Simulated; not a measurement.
**CH₄BBrO₂: one molecule under many settings**

How do the results and run time of CH₄BBrO₂ respond when the settings are drawn wide?

Computed with an electronic-structure code, Gaussian basis. Level: the settings change from run to run.

### Step 1. The relaxed structure

The geometry comes from an earlier relaxation with PBE0-D4 in a triple-zeta def2 set; it is a stationary point, not always the lowest conformer.

SMILES `COB(O)Br`, 9 atoms, charge 0, spin multiplicity 1.

Atoms are counted from 1 here; the program's logs count them from 0.

Bond lengths: C1–O2 1.413 Å, C1–H6 1.092 Å, C1–H7 1.092 Å, C1–H8 1.089 Å, O2–B3 1.338 Å, B3–O4 1.350 Å, B3–Br5 1.958 Å, O4–H9 0.959 Å. Angles: O2–C1–H6 111.0°, O2–C1–H7 111.0°, O2–C1–H8 107.1°, H6–C1–H7 108.9°, H6–C1–H8 109.4°, H7–C1–H8 109.4°, C1–O2–B3 124.8°, O2–B3–O4 119.0°, O2–B3–Br5 121.6°, O4–B3–Br5 119.5°, B3–O4–H9 113.3°.

### Step 2. B3LYP/aug-cc-pVDZ

Options: charge -1, multiplicity 2, atoms shaken by 0.03 Å, density fitting with cc-pVTZ-jkfit.

Input file in.yaml:

```yaml
crystal:
  periodic: [false, false, false]
  atoms:
    - {symbol: C, position_ang: [-0.038585, -0.940133, -1.131480]}
    - {symbol: O, position_ang: [0.480362, -0.587165, 0.174469]}
    - {symbol: B, position_ang: [0.106465, 0.534921, 0.812782]}
    - {symbol: O, position_ang: [0.617224, 0.704106, 2.110966]}
    - {symbol: Br, position_ang: [-1.118530, 1.852381, 0.080485]}
    - {symbol: H, position_ang: [0.300337, -0.161562, -1.837630]}
    - {symbol: H, position_ang: [-1.053438, -1.000085, -1.174622]}
    - {symbol: H, position_ang: [0.508166, -1.810684, -1.443726]}
    - {symbol: H, position_ang: [0.274082, 1.532683, 2.420834]}
basis:
  gaussian: {orbitals: aug-cc-pVDZ, fitting: {mean_field: cc-pVTZ-jkfit}}
total_charge: -1
magnetization: {spin_polarized: true, initial_magnetization: 1}
hamiltonian: {xc: {name: B3LYP}}
```

Command:

```
$ dft run in.yaml --threads 4 --pin off --events-out ev --progress --plain --max-ram 10444MiB
```

What it wrote:

```text
Functional definition: B3LYP
  name "B3LYP"
  cite "Stephens, Devlin, Chabalowski & Frisch, J. Phys. Chem. 98, 11623 (1994) doi:10.1021/j100096a001"
  cite "Becke, Phys. Rev. A 38, 3098 (1988) doi:10.1103/PhysRevA.38.3098"
  cite "Lee, Yang & Parr, Phys. Rev. B 37, 785 (1988) doi:10.1103/PhysRevB.37.785"
  cite "Vosko, Wilk & Nusair, Can. J. Phys. 58, 1200 (1980) doi:10.1139/p80-159"
  parameter a0 = 0.2
  parameter ax = 0.72
  parameter ac = 0.81
  exchange = (1 - a0 - ax)*slater_x + ax*b88_x + a0*exact_x
  correlation = (1 - ac)*vwn_rpa_c + ac*lyp_c
643 factors; integrals over basis functions are off by at most 2.2e-1 eV
mean field evaluation 1: about -75918.3973 eV, gradient 3.2e1 eV
mean field evaluation 2: about -75912.5110 eV, gradient 5.1e1 eV
mean field evaluation 4: about -75922.9676 eV, gradient 2.6e0 eV
mean field evaluation 8: about -75923.0109 eV, gradient 1.8e-1 eV
mean field evaluation 16: about -75923.0221 eV, gradient 3.1e-2 eV
mean field evaluation 32: about -75923.0227 eV, gradient 4.4e-5 eV
mean field evaluation 64: about -75922.7759 eV, gradient 8.0e-1 eV
mean field -75923.02272207 eV, -2790.1196225630 hartree, gradient 7.1e-6 eV, S^2 0.750021; 10 other end points of the search recorded, 0 dependent functions left out
reference -75923.02293356 eV, -2790.1196303351 hartree; 34, 33 occupied and 130, 131 virtual orbitals, 643 factors
Total energy: -75923.02293356 eV, -2790.1196303351 hartree
```

Run time: 18 s. Hardware: 4 threads of Arm Neoverse V1, shared host; peak memory 0.79 GiB.

⟨S²⟩ 0.750.

### Step 3. r2SCAN50/def2-SVP

Input file in.yaml:

```yaml
crystal:
  periodic: [false, false, false]
  atoms:
    - {symbol: C, position_ang: [0.009251, -0.924857, -1.145878]}
    - {symbol: O, position_ang: [0.463839, -0.596181, 0.150923]}
    - {symbol: B, position_ang: [0.110979, 0.503103, 0.827211]}
    - {symbol: O, position_ang: [0.616567, 0.700887, 2.062908]}
    - {symbol: Br, position_ang: [-1.117248, 1.824419, 0.065770]}
    - {symbol: H, position_ang: [0.293931, -0.156061, -1.867481]}
    - {symbol: H, position_ang: [-1.076636, -1.040707, -1.162406]}
    - {symbol: H, position_ang: [0.477475, -1.869211, -1.420369]}
    - {symbol: H, position_ang: [0.310343, 1.512407, 2.472220]}
basis:
  gaussian: {orbitals: def2-SVP}
hamiltonian: {xc: {name: r2SCAN50}}
output: {forces: true}
```

Same command.

What it wrote (excerpt; [...] marks lines left out):

```text
Functional definition: r2SCAN50
  name "r2SCAN50"
  cite "Bursch, Neugebauer, Ehlert & Grimme, J. Chem. Phys. 156, 134105 (2022) doi:10.1063/5.0086040"
  cite "Furness, Kaplan, Ning, Perdew & Sun, J. Phys. Chem. Lett. 11, 8208 (2020) doi:10.1021/acs.jpclett.0c02405"
  cite "Furness, Kaplan, Ning, Perdew & Sun, J. Phys. Chem. Lett. 11, 9248 (2020) doi:10.1021/acs.jpclett.0c03077"
  parent r2scan
[...]
1054 factors; integrals over basis functions are off by at most 1.6e-3 eV
[...]
mean field -75904.88869305 eV, -2789.4532092880 hartree, gradient 2.5e-5 eV, S^2 0.000000; 0 other end points of the search recorded, 0 dependent functions left out
[...]
reference -75904.88869819 eV, -2789.4532094769 hartree; 33, 33 occupied and 75, 75 virtual orbitals, 1054 factors
Total energy: -75904.88869819 eV, -2789.4532094769 hartree
Atom 0 at     0.009251    -0.924857    -1.145878 Å, force     0.233406     0.090692     0.569018 eV/Å
Atom 1 at     0.463839    -0.596181     0.150923 Å, force    -0.466560     0.410271    -0.402848 eV/Å
Atom 2 at     0.110979     0.503103     0.827211 Å, force     0.379706    -0.316626     0.349621 eV/Å
Atom 3 at     0.616567     0.700887     2.062908 Å, force    -0.475947     0.404974    -0.428345 eV/Å
Atom 4 at    -1.117248     1.824419     0.065770 Å, force     0.160857    -0.183420     0.087251 eV/Å
Atom 5 at     0.293931    -0.156061    -1.867481 Å, force    -0.013860    -0.039324     0.030643 eV/Å
Atom 6 at    -1.076636    -1.040707    -1.162406 Å, force     0.051643     0.003231    -0.003240 eV/Å
Atom 7 at     0.477475    -1.869211    -1.420369 Å, force    -0.038292     0.048141    -0.013547 eV/Å
Atom 8 at     0.310343     1.512407     2.472220 Å, force     0.169047    -0.417940    -0.188554 eV/Å
Dipole moment:    -0.101707     0.037735    -0.151724 e Å
```

Wall time 2.9 s (4 threads of Arm Neoverse V1, shared host).

Largest force 0.758 eV/Å, dipole 0.90 D.

### Step 4. SVWN5/pcseg-2

Set apart from the defaults: atoms shaken by 0.08 Å.

Input file in.yaml:

```yaml
crystal:
  periodic: [false, false, false]
  atoms:
    - {symbol: C, position_ang: [-0.028619, -0.919586, -1.041503]}
    - {symbol: O, position_ang: [0.431204, -0.650950, 0.191260]}
    - {symbol: B, position_ang: [0.203548, 0.377889, 0.885924]}
    - {symbol: O, position_ang: [0.554140, 0.819731, 2.057380]}
    - {symbol: Br, position_ang: [-1.077106, 1.872750, 0.078852]}
    - {symbol: H, position_ang: [0.184276, -0.133215, -1.839002]}
    - {symbol: H, position_ang: [-1.043965, -1.085866, -1.055718]}
    - {symbol: H, position_ang: [0.547313, -1.785258, -1.459600]}
    - {symbol: H, position_ang: [0.288326, 1.569355, 2.555376]}
basis:
  gaussian: {orbitals: pcseg-2}
hamiltonian: {xc: {name: SVWN5}}
output: {forces: true}
```

The command is unchanged.

What it wrote (excerpt; [...] marks lines left out):

```text
Functional definition: SVWN5
  name "SVWN5"
  cite "Dirac, Proc. Camb. Phil. Soc. 26, 376 (1930) doi:10.1017/S0305004100016108"
  cite "Slater, Phys. Rev. 81, 385 (1951) doi:10.1103/PhysRev.81.385"
  cite "Vosko, Wilk & Nusair, Can. J. Phys. 58, 1200 (1980) doi:10.1139/p80-159"
[...]
1223 factors; their error is unknown
[...]
mean field -75782.60826513 eV, -2784.9594864467 hartree, gradient 1.0e-5 eV, S^2 0.000000; 0 other end points of the search recorded, 0 dependent functions left out
[...]
reference -75782.60830599 eV, -2784.9594879483 hartree; 33, 33 occupied and 186, 186 virtual orbitals, 1223 factors
Total energy: -75782.60830599 eV, -2784.9594879483 hartree
Atom 0 at    -0.028619    -0.919586    -1.041503 Å, force     2.716791    -0.210913    -3.586592 eV/Å
Atom 1 at     0.431204    -0.650950     0.191260 Å, force     1.656270    -1.841620     0.698298 eV/Å
Atom 2 at     0.203548     0.377889     0.885924 Å, force    -2.675340     4.762193     0.285186 eV/Å
Atom 3 at     0.554140     0.819731     2.057380 Å, force     2.068663    -2.453347     0.972184 eV/Å
Atom 4 at    -1.077106     1.872750     0.078852 Å, force     0.449126    -0.834513    -0.050187 eV/Å
Atom 5 at     0.184276    -0.133215    -1.839002 Å, force    -0.194205    -0.145694     1.084265 eV/Å
Atom 6 at    -1.043965    -1.085866    -1.055718 Å, force    -2.713397    -0.617386     0.002654 eV/Å
Atom 7 at     0.547313    -1.785258    -1.459600 Å, force    -0.559467     0.080497     0.429975 eV/Å
Atom 8 at     0.288326     1.569355     2.555376 Å, force    -0.748442     1.260782     0.164217 eV/Å
Dipole moment:     0.156293    -0.253966     0.046200 e Å
```

It took 1.5 s on 4 threads of Arm Neoverse V1, shared host.

Largest force 5.470 eV/Å, dipole 1.45 D.

### Step 5. rPW86-PBE/cc-pVTZ-DK

This run has multiplicity 3, coordinates scaled by 0.96, D3(BJ) with three-body dispersion.

Input file in.yaml:

```yaml
crystal:
  periodic: [false, false, false]
  atoms:
    - {symbol: C, position_ang: [0.008881, -0.887863, -1.100042]}
    - {symbol: O, position_ang: [0.445285, -0.572334, 0.144886]}
    - {symbol: B, position_ang: [0.106540, 0.482979, 0.794123]}
    - {symbol: O, position_ang: [0.591904, 0.672851, 1.980392]}
    - {symbol: Br, position_ang: [-1.072558, 1.751442, 0.063140]}
    - {symbol: H, position_ang: [0.282173, -0.149818, -1.792782]}
    - {symbol: H, position_ang: [-1.033571, -0.999079, -1.115909]}
    - {symbol: H, position_ang: [0.458376, -1.794442, -1.363554]}
    - {symbol: H, position_ang: [0.297929, 1.451911, 2.373331]}
basis:
  gaussian: {orbitals: cc-pVTZ-DK}
magnetization: {spin_polarized: true, initial_magnetization: 2}
hamiltonian: {xc: {name: rPW86-PBE}, dispersion: d3bjatm}
```

Same command.

What it wrote (excerpt; [...] marks lines left out):

```text
Functional definition: rPW86-PBE
  name "rPW86-PBE"
  cite "Murray, Lee & Langreth, J. Chem. Theory Comput. 5, 2754 (2009) doi:10.1021/ct900365q"
  cite "Perdew, Burke & Ernzerhof, Phys. Rev. Lett. 77, 3865 (1996) doi:10.1103/PhysRevLett.77.3865"
  parent pbe
[...]
1329 factors; their error is unknown
[...]
mean field -76832.47778763 eV, -2823.5414797714 hartree, gradient 2.2e-6 eV, S^2 2.003700; 10 other end points of the search recorded, 0 dependent functions left out
reference -76832.47789434 eV, -2823.5414836929 hartree; 34, 32 occupied and 185, 187 virtual orbitals, 1329 factors
Total energy: -76832.66248885 eV, -2823.5482674163 hartree
Relativity: scalar
```

It took 64 s on 4 threads of Arm Neoverse V1, shared host; peak memory 0.89 GiB.

⟨S²⟩ 2.004.

### Step 6. RPA/cc-pVTZ

Input file in.yaml:

```yaml
crystal:
  periodic: [false, false, false]
  atoms:
    - {symbol: C, position_ang: [0.009251, -0.924857, -1.145878]}
    - {symbol: O, position_ang: [0.463839, -0.596181, 0.150923]}
    - {symbol: B, position_ang: [0.110979, 0.503103, 0.827211]}
    - {symbol: O, position_ang: [0.616567, 0.700887, 2.062908]}
    - {symbol: Br, position_ang: [-1.117248, 1.824419, 0.065770]}
    - {symbol: H, position_ang: [0.293931, -0.156061, -1.867481]}
    - {symbol: H, position_ang: [-1.076636, -1.040707, -1.162406]}
    - {symbol: H, position_ang: [0.477475, -1.869211, -1.420369]}
    - {symbol: H, position_ang: [0.310343, 1.512407, 2.472220]}
basis:
  gaussian: {orbitals: cc-pVTZ}
hamiltonian: {xc: {name: HF}}
correlation: {method: rpa}
```

Launched as before.

What it wrote:

```text
Functional definition: HF
  name "HF"
  cite "Fock, Z. Phys. 61, 126 (1930) doi:10.1007/BF01340294"
  parent pbe
  exchange = exact_x
  correlation = 0
1318 factors; integrals over basis functions are off by at most 1.2e-3 eV
mean field evaluation 1: about -75842.5539 eV, gradient 4.2e1 eV
mean field evaluation 2: about -75842.7544 eV, gradient 4.2e1 eV
mean field evaluation 4: about -75846.1686 eV, gradient 3.5e0 eV
mean field evaluation 8: about -75846.2147 eV, gradient 2.3e-1 eV
mean field -75846.21495675 eV, -2787.2969892497 hartree, gradient 2.9e-6 eV, S^2 0.000000; 0 other end points of the search recorded, 0 dependent functions left out
13 core orbitals not correlated: weight in the atoms' cores, before any rotation towards them, 1.000 or more for the frozen orbitals, at most 0.000 for the correlated occupied ones
reference -75846.21495675 eV, -2787.2969892497 hartree; 20, 20 occupied and 186, 186 virtual orbitals, 1318 factors
Total energy: -75876.80484291 eV, -2788.4211468313 hartree
```

Run time: 3.5 s. Hardware: 4 threads of Arm Neoverse V1, shared host; peak memory 0.52 GiB.

(Part 1 of 2 ends here.)
